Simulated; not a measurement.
# CH5B2F: a spread of methods and bases

Aim: run CH5B2F under a spread of inputs, and see what each costs and gives.

Program: an electronic-structure code, Gaussian basis. Level of theory: the settings change from run to run. These are calculated values, not measurements.

### 1 The geometry

The geometry comes from an earlier relaxation with PBE0-D4 in a triple-zeta def2 set; it is a stationary point, not always the lowest conformer.

SMILES `BB(C)F`, 9 atoms, charge 0, spin multiplicity 1.

Atoms are counted from 1 here; the program's logs count them from 0.

Bond lengths: B1–B2 1.680 Å, B1–H5 1.199 Å, B1–H6 1.199 Å, B2–C3 1.566 Å, B2–F4 1.340 Å, C3–H7 1.091 Å, C3–H8 1.097 Å, C3–H9 1.095 Å. Angles: B2–B1–H5 121.8°, B2–B1–H6 122.1°, H5–B1–H6 116.0°, B1–B2–C3 123.7°, B1–B2–F4 119.7°, C3–B2–F4 116.6°, B2–C3–H7 114.9°, B2–C3–H8 108.4°, B2–C3–H9 110.2°, H7–C3–H8 107.8°, H7–C3–H9 108.8°, H8–C3–H9 106.4°.

Coordinates:

```xyz
9
CH5B2F
B    -0.19595    1.23634   -1.02476
B     0.55927   -0.01335   -0.19323
C    -0.16591   -0.92498    0.85364
F     1.85900   -0.26240   -0.40664
H    -0.74601    1.05572   -2.07471
H    -0.27345    2.34506   -0.57521
H    -1.24590   -0.78205    0.91783
H     0.25905   -0.72071    1.84437
H     0.03829   -1.97994    0.64161
```

### 2 B97M-V/aug-cc-pVTZ

Options: charge +1, multiplicity 2.

The input, in.yaml:

```yaml
crystal:
  periodic: [false, false, false]
  atoms:
    - {symbol: B, position_ang: [-0.195951, 1.236344, -1.024757]}
    - {symbol: B, position_ang: [0.559273, -0.013347, -0.193235]}
    - {symbol: C, position_ang: [-0.165912, -0.924978, 0.853640]}
    - {symbol: F, position_ang: [1.859004, -0.262405, -0.406640]}
    - {symbol: H, position_ang: [-0.746014, 1.055724, -2.074706]}
    - {symbol: H, position_ang: [-0.273449, 2.345064, -0.575212]}
    - {symbol: H, position_ang: [-1.245896, -0.782046, 0.917834]}
    - {symbol: H, position_ang: [0.259051, -0.720714, 1.844367]}
    - {symbol: H, position_ang: [0.038292, -1.979942, 0.641611]}
basis:
  gaussian: {orbitals: aug-cc-pVTZ}
total_charge: 1
magnetization: {spin_polarized: true, initial_magnetization: 1}
hamiltonian: {xc: {name: B97M-V}}
output: {forces: true}
```

The run is started by

```
$ dft run in.yaml --threads 2 --pin off --events-out ev --progress --plain --max-ram 4352MiB
```

What it wrote, shortened:

```text
Functional definition: B97M-V
  name "B97M-V"
  cite "Mardirossian & Head-Gordon, J. Chem. Phys. 142, 074111 (2015) doi:10.1063/1.4907719"
  cite "Becke, J. Chem. Phys. 107, 8554 (1997) doi:10.1063/1.475007"
  cite "Vydrov & Van Voorhis, J. Chem. Phys. 133, 244103 (2010) doi:10.1063/1.3521275"
  # Of w^i u^j: cxij and so on, Table III.
[...]
  gx(w, u) = cx00 + cx01*u + cx02*u^2 + (cx10 + cx11*u)*w
  gss(w, u) = css00 + css02*u^2 + css10*w + (css32*w^3 + css42*w^4)*u^2
  gos(w, u) = cos00 + cos01*u + cos03*u^3 + cos10*w + cos32*w^3*u^2
[...]
      + integral(e_c_pw_mod_opposite_spin*gos(b97_w_opposite, b97_u_opposite)) + vv10(b, c)
1193 factors; their error is unknown
[...]
mean field -5179.78519690 eV, -190.3535950017 hartree, gradient 8.0e-5 eV, S^2 0.752779; 1 other end points of the search recorded, 0 dependent functions left out
[...]
reference -5179.78526133 eV, -190.3535973695 hartree; 15, 14 occupied and 284, 285 virtual orbitals, 1193 factors
Total energy: -5179.78526133 eV, -190.3535973695 hartree
Atom 0 at    -0.195951     1.236344    -1.024757 Å, force    -1.643432     1.902009    -1.130847 eV/Å
Atom 1 at     0.559273    -0.013347    -0.193235 Å, force     4.487550    -2.188473     0.432806 eV/Å
Atom 2 at    -0.165912    -0.924978     0.853640 Å, force    -1.942640    -0.306208     0.980779 eV/Å
Atom 3 at     1.859004    -0.262405    -0.406640 Å, force    -2.525552     1.012882    -0.039874 eV/Å
Atom 4 at    -0.746014     1.055724    -2.074706 Å, force     0.386911    -0.774620     0.151328 eV/Å
Atom 5 at    -0.273449     2.345064    -0.575212 Å, force     0.522783    -0.406690     0.582944 eV/Å
Atom 6 at    -1.245896    -0.782046     0.917834 Å, force     0.300362    -0.030288    -0.019149 eV/Å
Atom 7 at     0.259051    -0.720714     1.844367 Å, force     0.204995     0.505479    -0.324330 eV/Å
Atom 8 at     0.038292    -1.979942     0.641611 Å, force     0.209022     0.285910    -0.633657 eV/Å
Dipole moment:    -0.559928     0.221804     0.004648 e Å
```

It took 23 s on 2 threads of AMD EPYC 7B13, shared host; peak memory 0.63 GiB.

Largest force 5.011 eV/Å, ⟨S²⟩ 0.753.

### 3 PBE/def2-TZVPD

Options: charge +1, multiplicity 2, D3(BJ) dispersion, the search for lower states set to full.

Edit in.yaml of step 2 so:

```diff
@@ -13,6 +13,7 @@
 basis:
-  gaussian: {orbitals: aug-cc-pVTZ}
+  gaussian: {orbitals: def2-TZVPD}
 total_charge: 1
 magnetization: {spin_polarized: true, initial_magnetization: 1}
-hamiltonian: {xc: {name: B97M-V}}
+hamiltonian: {xc: {name: PBE}, dispersion: d3bj}
+scf: {lower_state_search: full}
 output: {forces: true}
```

The command is unchanged.

What it wrote, shortened:

```text
Functional definition: PBE
  name "PBE"
  cite "Perdew, Burke & Ernzerhof, Phys. Rev. Lett. 77, 3865 (1996) doi:10.1103/PhysRevLett.77.3865"
  parent pbe
[...]
956 factors; their error is unknown
[...]
mean field -5173.78624322 eV, -190.1331375202 hartree, gradient 3.6e-5 eV, S^2 0.752096; 1 other end points of the search recorded, 0 dependent functions left out
[...]
reference -5173.78629036 eV, -190.1331392525 hartree; 15, 14 occupied and 181, 182 virtual orbitals, 956 factors
Total energy: -5173.91105095 eV, -190.1377241197 hartree
Atom 0 at    -0.195951     1.236344    -1.024757 Å, force    -1.460266     1.673273    -0.989477 eV/Å
Atom 1 at     0.559273    -0.013347    -0.193235 Å, force     3.697976    -1.941192     0.475383 eV/Å
Atom 2 at    -0.165912    -0.924978     0.853640 Å, force    -1.675271    -0.069061     0.651077 eV/Å
Atom 3 at     1.859004    -0.262405    -0.406640 Å, force    -1.717706     0.847813    -0.165671 eV/Å
Atom 4 at    -0.746014     1.055724    -2.074706 Å, force     0.233610    -0.796886    -0.112096 eV/Å
Atom 5 at    -0.273449     2.345064    -0.575212 Å, force     0.482456    -0.119406     0.678715 eV/Å
Atom 6 at    -1.245896    -0.782046     0.917834 Å, force    -0.203680     0.051543    -0.003154 eV/Å
Atom 7 at     0.259051    -0.720714     1.844367 Å, force     0.364646     0.537711     0.122032 eV/Å
Atom 8 at     0.038292    -1.979942     0.641611 Å, force     0.278235    -0.183794    -0.656807 eV/Å
Dipole moment:    -0.542675     0.225346    -0.003610 e Å
```

It took 6 s on 2 threads of AMD EPYC 7B13, shared host; peak memory 0.37 GiB.

Largest force 4.203 eV/Å, ⟨S²⟩ 0.752.

### 4 SPW92/cc-pVDZ

This run has finite nuclei.

Edit in.yaml of step 3 so:

```diff
@@ -13,7 +13,4 @@
 basis:
-  gaussian: {orbitals: def2-TZVPD}
-total_charge: 1
-magnetization: {spin_polarized: true, initial_magnetization: 1}
-hamiltonian: {xc: {name: PBE}, dispersion: d3bj}
-scf: {lower_state_search: full}
+  gaussian: {orbitals: cc-pVDZ, nuclear_model: gaussian}
+hamiltonian: {xc: {name: SPW92}}
 output: {forces: true}
```

Launched as before.

What it wrote, shortened:

```text
Functional definition: SPW92
  name "SPW92"
  cite "Dirac, Proc. Camb. Phil. Soc. 26, 376 (1930) doi:10.1017/S0305004100016108"
  cite "Slater, Phys. Rev. 81, 385 (1951) doi:10.1103/PhysRev.81.385"
  cite "Perdew & Wang, Phys. Rev. B 45, 13244 (1992) doi:10.1103/PhysRevB.45.13244"
[...]
914 factors; their error is unknown
[...]
mean field -5144.30754603 eV, -189.0498153796 hartree, gradient 4.3e-5 eV, S^2 0.000000; 0 other end points of the search recorded, 0 dependent functions left out
[...]
reference -5144.30757842 eV, -189.0498165701 hartree; 15, 15 occupied and 66, 66 virtual orbitals, 914 factors
Total energy: -5144.30757842 eV, -189.0498165701 hartree
Atom 0 at    -0.195951     1.236344    -1.024757 Å, force     0.339255    -0.618328     0.425649 eV/Å
Atom 1 at     0.559273    -0.013347    -0.193235 Å, force    -0.332700     0.128495     0.017508 eV/Å
Atom 2 at    -0.165912    -0.924978     0.853640 Å, force     0.227291     0.505522    -0.574426 eV/Å
Atom 3 at     1.859004    -0.262405    -0.406640 Å, force     0.298295    -0.094472    -0.019969 eV/Å
Atom 4 at    -0.746014     1.055724    -2.074706 Å, force    -0.264033    -0.067789    -0.488120 eV/Å
Atom 5 at    -0.273449     2.345064    -0.575212 Å, force    -0.050269     0.521848     0.195779 eV/Å
Atom 6 at    -1.245896    -0.782046     0.917834 Å, force    -0.624031     0.082388     0.049112 eV/Å
Atom 7 at     0.259051    -0.720714     1.844367 Å, force     0.260814     0.134585     0.536934 eV/Å
Atom 8 at     0.038292    -1.979942     0.641611 Å, force     0.145378    -0.592248    -0.142467 eV/Å
Dipole moment:    -0.184255    -0.060543     0.126797 e Å
```

Run time: 0.6 s. Hardware: 2 threads of AMD EPYC 7B13, shared host.

Largest force 0.824 eV/Å, dipole 1.11 D.

### 5 rPW86-PBE/def2-SVP

Options: D4 dispersion.

Edit in.yaml of step 4 so:

```diff
@@ -13,4 +13,4 @@
 basis:
-  gaussian: {orbitals: cc-pVDZ, nuclear_model: gaussian}
-hamiltonian: {xc: {name: SPW92}}
+  gaussian: {orbitals: def2-SVP}
+hamiltonian: {xc: {name: rPW86-PBE}, dispersion: d4}
 output: {forces: true}
```

Same command.

What it wrote, shortened:

```text
Functional definition: rPW86-PBE
  name "rPW86-PBE"
  cite "Murray, Lee & Langreth, J. Chem. Theory Comput. 5, 2754 (2009) doi:10.1021/ct900365q"
  cite "Perdew, Burke & Ernzerhof, Phys. Rev. Lett. 77, 3865 (1996) doi:10.1103/PhysRevLett.77.3865"
  parent pbe
[...]
904 factors; their error is unknown
[...]
mean field -5194.90466295 eV, -190.9092251306 hartree, gradient 2.0e-5 eV, S^2 0.000000; 0 other end points of the search recorded, 0 dependent functions left out
[...]
reference -5194.90475691 eV, -190.9092285835 hartree; 15, 15 occupied and 66, 66 virtual orbitals, 904 factors
Total energy: -5195.03816883 eV, -190.9141313813 hartree
Atom 0 at    -0.195951     1.236344    -1.024757 Å, force     0.070766    -0.191761     0.146007 eV/Å
Atom 1 at     0.559273    -0.013347    -0.193235 Å, force    -0.315102     0.181917    -0.052017 eV/Å
Atom 2 at    -0.165912    -0.924978     0.853640 Å, force    -0.010800     0.140419    -0.151769 eV/Å
Atom 3 at     1.859004    -0.262405    -0.406640 Å, force     0.674921    -0.137656    -0.103030 eV/Å
Atom 4 at    -0.746014     1.055724    -2.074706 Å, force    -0.175309    -0.032793    -0.339634 eV/Å
Atom 5 at    -0.273449     2.345064    -0.575212 Å, force    -0.032101     0.363701     0.120069 eV/Å
Atom 6 at    -1.245896    -0.782046     0.917834 Å, force    -0.490067     0.047632     0.050971 eV/Å
Atom 7 at     0.259051    -0.720714     1.844367 Å, force     0.186020     0.092197     0.423061 eV/Å
Atom 8 at     0.038292    -1.979942     0.641611 Å, force     0.091671    -0.463656    -0.093658 eV/Å
Dipole moment:    -0.176546    -0.049658     0.113357 e Å
```

It took 1.9 s on 2 threads of AMD EPYC 7B13, shared host.

Largest force 0.696 eV/Å, dipole 1.04 D.

### 6 r2SCANh/6-31G

This run has D4 dispersion, high accuracy.

Edit in.yaml of step 5 so:

```diff
@@ -13,4 +13,4 @@
 basis:
-  gaussian: {orbitals: def2-SVP}
-hamiltonian: {xc: {name: rPW86-PBE}, dispersion: d4}
-output: {forces: true}
+  gaussian: {orbitals: 6-31G}
+hamiltonian: {xc: {name: r2SCANh}, dispersion: d4}
+accuracy: high
```

Launched as before.

What it wrote, shortened:

```text
Functional definition: r2SCANh
  name "r2SCANh"
  cite "Bursch, Neugebauer, Ehlert & Grimme, J. Chem. Phys. 156, 134105 (2022) doi:10.1063/5.0086040"
  cite "Furness, Kaplan, Ning, Perdew & Sun, J. Phys. Chem. Lett. 11, 8208 (2020) doi:10.1021/acs.jpclett.0c02405"
  cite "Furness, Kaplan, Ning, Perdew & Sun, J. Phys. Chem. Lett. 11, 9248 (2020) doi:10.1021/acs.jpclett.0c03077"
  parent r2scan
[...]
1181 factors; integrals over basis functions are off by at most 3.5e-9 eV
[...]
mean field -5184.14830547 eV, -190.5139362841 hartree, gradient 3.2e-8 eV, S^2 0.000000; 0 other end points of the search recorded, 0 dependent functions left out
reference -5184.14830594 eV, -190.5139363013 hartree; 15, 15 occupied and 31, 31 virtual orbitals, 1181 factors
Total energy: -5184.17874352 eV, -190.5150548618 hartree
```

It took 2.5 s on 2 threads of AMD EPYC 7B13, shared host.

### 7 HF/def2-mTZVPP

This run has a grid of angular degree 47, high accuracy.

Edit in.yaml of step 6 so:

```diff
@@ -13,4 +13,5 @@
 basis:
-  gaussian: {orbitals: 6-31G}
-hamiltonian: {xc: {name: r2SCANh}, dispersion: d4}
+  gaussian: {orbitals: def2-mTZVPP, final_grid: {core_spheres: 20, valence_spheres: 16, degree: 47}}
+hamiltonian: {xc: {name: HF}}
 accuracy: high
+output: {forces: true}
```

Same command.

What it wrote, shortened:

```text
Functional definition: HF
  name "HF"
  cite "Fock, Z. Phys. 61, 126 (1930) doi:10.1007/BF01340294"
  parent pbe
[...]
2333 factors; integrals over basis functions are off by at most 4.2e-9 eV
[...]
mean field -5161.61873397 eV, -189.6859898025 hartree, gradient 2.0e-8 eV, S^2 0.000000; 0 other end points of the search recorded, 0 dependent functions left out
[...]
reference -5161.61873397 eV, -189.6859898025 hartree; 15, 15 occupied and 91, 91 virtual orbitals, 2333 factors
Total energy: -5161.61873397 eV, -189.6859898025 hartree
Atom 0 at    -0.195951     1.236344    -1.024757 Å, force    -0.284360     0.513505    -0.351336 eV/Å
Atom 1 at     0.559273    -0.013347    -0.193235 Å, force     0.634547    -0.240212    -0.021743 eV/Å
Atom 2 at    -0.165912    -0.924978     0.853640 Å, force    -0.077576    -0.339576     0.362570 eV/Å
Atom 3 at     1.859004    -0.262405    -0.406640 Å, force    -0.454279     0.089359     0.078041 eV/Å
Atom 4 at    -0.746014     1.055724    -2.074706 Å, force     0.098472     0.005932     0.154642 eV/Å
Atom 5 at    -0.273449     2.345064    -0.575212 Å, force     0.033518    -0.173031    -0.052276 eV/Å
Atom 6 at    -1.245896    -0.782046     0.917834 Å, force     0.246861    -0.032789    -0.028027 eV/Å
Atom 7 at     0.259051    -0.720714     1.844367 Å, force    -0.116069    -0.060340    -0.207724 eV/Å
Atom 8 at     0.038292    -1.979942     0.641611 Å, force    -0.081114     0.237151     0.065853 eV/Å
Dipole moment:    -0.250517    -0.007663     0.096813 e Å
```

Run time: 3.3 s. Hardware: 2 threads of AMD EPYC 7B13, shared host; peak memory 0.31 GiB.

Largest force 0.684 eV/Å, dipole 1.29 D.

### 8 LC-wPBE/STO-3G

Set apart from the defaults: atoms shaken by 0.08 Å, a point charge of 0.50 e beside it, high accuracy.

The input, in.yaml:

```yaml
crystal:
  periodic: [false, false, false]
  atoms:
    - {symbol: B, position_ang: [-0.271914, 1.226575, -0.933915]}
    - {symbol: B, position_ang: [0.665362, -0.028620, -0.224345]}
    - {symbol: C, position_ang: [-0.143076, -0.826119, 0.708005]}
    - {symbol: F, position_ang: [1.967364, -0.283691, -0.345781]}
    - {symbol: H, position_ang: [-0.921253, 1.181630, -2.125807]}
    - {symbol: H, position_ang: [-0.198869, 2.334581, -0.498783]}
    - {symbol: H, position_ang: [-1.337503, -0.853037, 0.829645]}
    - {symbol: H, position_ang: [0.368674, -0.694196, 1.761952]}
    - {symbol: H, position_ang: [0.061204, -1.941954, 0.777790]}
basis:
  gaussian: {orbitals: STO-3G, point_charges: [{charge: 0.50, position_ang: [5.812, 0.730, -0.746]}]}
hamiltonian: {xc: {name: LC-wPBE}}
accuracy: high
```

Same command.

What it wrote, shortened:

```text
Functional definition: LC-wPBE
  name "LC-wPBE"
  cite "Vydrov & Scuseria, J. Chem. Phys. 125, 234109 (2006) doi:10.1063/1.2409292"
  cite "Heyd & Scuseria, J. Chem. Phys. 120, 7274 (2004) doi:10.1063/1.1668634"
  cite "Ernzerhof & Perdew, J. Chem. Phys. 109, 3313 (1998) doi:10.1063/1.476928"
  cite "Perdew, Burke & Ernzerhof, Phys. Rev. Lett. 77, 3865 (1996) doi:10.1103/PhysRevLett.77.3865"
  parent pbe
[...]
500 factors; integrals over basis functions are off by at most 3.4e-8 eV
285 factors; integrals over basis functions are off by at most 1.0e-9 eV
[...]
mean field -5114.48022959 eV, -187.9536817181 hartree, gradient 7.6e-8 eV, S^2 0.000000; 0 other end points of the search recorded, 0 dependent functions left out
reference -5114.48022959 eV, -187.9536817181 hartree; 15, 15 occupied and 10, 10 virtual orbitals, 500 factors
Total energy: -5114.48022959 eV, -187.9536817181 hartree
```

Wall time 1 s (2 threads of AMD EPYC 7B13, shared host).

### 9 B97/6-31G

This run has charge +1, multiplicity 2, atoms shaken by 0.08 Å, high accuracy.

The input, in.yaml:

```yaml
crystal:
  periodic: [false, false, false]
  atoms:
    - {symbol: B, position_ang: [-0.254801, 1.250644, -0.890690]}
    - {symbol: B, position_ang: [0.594266, -0.123026, -0.327806]}
    - {symbol: C, position_ang: [-0.214061, -0.996608, 0.935363]}
    - {symbol: F, position_ang: [1.905536, -0.153066, -0.376384]}
    - {symbol: H, position_ang: [-0.690910, 0.984445, -2.092702]}
    - {symbol: H, position_ang: [-0.221291, 2.218675, -0.671554]}
    - {symbol: H, position_ang: [-1.320560, -0.983544, 0.975025]}
    - {symbol: H, position_ang: [0.268318, -0.684232, 1.822247]}
    - {symbol: H, position_ang: [0.180332, -1.949839, 0.624313]}
basis:
  gaussian: {orbitals: 6-31G}
total_charge: 1
magnetization: {spin_polarized: true, initial_magnetization: 1}
hamiltonian: {xc: {name: B97}}
accuracy: high
output: {forces: true}
```

Same command.

What it wrote, shortened:

```text
Functional definition: B97
  name "B97"
  cite "Becke, J. Chem. Phys. 107, 8554 (1997) doi:10.1063/1.475007"
[...]
      + integral(e_c_pw_opposite_spin*poly(b97_u_opposite, cos0, cos1, cos2))
1180 factors; integrals over basis functions are off by at most 3.4e-9 eV
[...]
mean field -5174.55331463 eV, -190.1613268746 hartree, gradient 1.3e-8 eV, S^2 0.753450; 0 other end points of the search recorded, 0 dependent functions left out
[...]
reference -5174.55331617 eV, -190.1613269310 hartree; 15, 14 occupied and 31, 32 virtual orbitals, 1180 factors
Total energy: -5174.55331617 eV, -190.1613269310 hartree
Atom 0 at    -0.254801     1.250644    -0.890690 Å, force    -1.013060    -7.601011    -5.038161 eV/Å
Atom 1 at     0.594266    -0.123026    -0.327806 Å, force    -0.727135     0.012402     2.342935 eV/Å
Atom 2 at    -0.214061    -0.996608     0.935363 Å, force    -0.881940     0.588393    -2.091034 eV/Å
Atom 3 at     1.905536    -0.153066    -0.376384 Å, force     0.623267    -0.375330    -0.613215 eV/Å
Atom 4 at    -0.690910     0.984445    -2.092702 Å, force     0.475139    -0.206255     1.645379 eV/Å
Atom 5 at    -0.221291     2.218675    -0.671554 Å, force     0.213217     7.829426     2.883103 eV/Å
Atom 6 at    -1.320560    -0.983544     0.975025 Å, force     0.657121     0.149850    -0.124604 eV/Å
Atom 7 at     0.268318    -0.684232     1.822247 Å, force     0.538515     0.735973     1.283726 eV/Å
Atom 8 at     0.180332    -1.949839     0.624313 Å, force     0.114874    -1.133448    -0.288130 eV/Å
Dipole moment:    -0.640164     0.065615    -0.045653 e Å
```

It took 13 s on 2 threads of AMD EPYC 7B13, shared host; peak memory 0.57 GiB.

Largest force 9.175 eV/Å, ⟨S²⟩ 0.753.

### 10 All runs side by side

```
             level  charge  multiplicity              geometry  functions  energy (eV)   time
B97M-V/aug-cc-pVTZ       1             2               relaxed        299    -5179.785   23 s
    PBE/def2-TZVPD       1             2               relaxed        196    -5173.911    6 s
     SPW92/cc-pVDZ       0             1               relaxed         81    -5144.308  0.6 s
rPW86-PBE/def2-SVP       0             1               relaxed         81    -5195.038  1.9 s
     r2SCANh/6-31G       0             1               relaxed         46    -5184.179  2.5 s
    HF/def2-mTZVPP       0             1               relaxed        106    -5161.619  3.3 s
    LC-wPBE/STO-3G       0             1  shaken, point charge         25    -5114.480    1 s
         B97/6-31G       1             2                shaken         46    -5174.553   13 s
```

### 11 Outcome

```
                                         quantity                     value
                                             runs                         8
                                         quickest      SPW92/cc-pVDZ, 0.6 s
                                          slowest  B97M-V/aug-cc-pVTZ, 23 s
spread of total energies, same state and geometry                   50.7 eV
                  dipole, same state and geometry            1.04 to 1.29 D
```

In words: B97M-V/aug-cc-pVTZ took 38 times as long as SPW92/cc-pVDZ. The jobs differ in tasks and options as well as level. Total energies at one charge and spin differ by 51 eV between levels, so only differences within one level mean anything. At the PBE0-D4/def2-TZVP geometry and in the same state, runs without warnings or point charges leave forces up to 0.82 eV/Å (SPW92/cc-pVDZ). At that geometry and state the dipole changes by 25 % between the lowest and highest value.
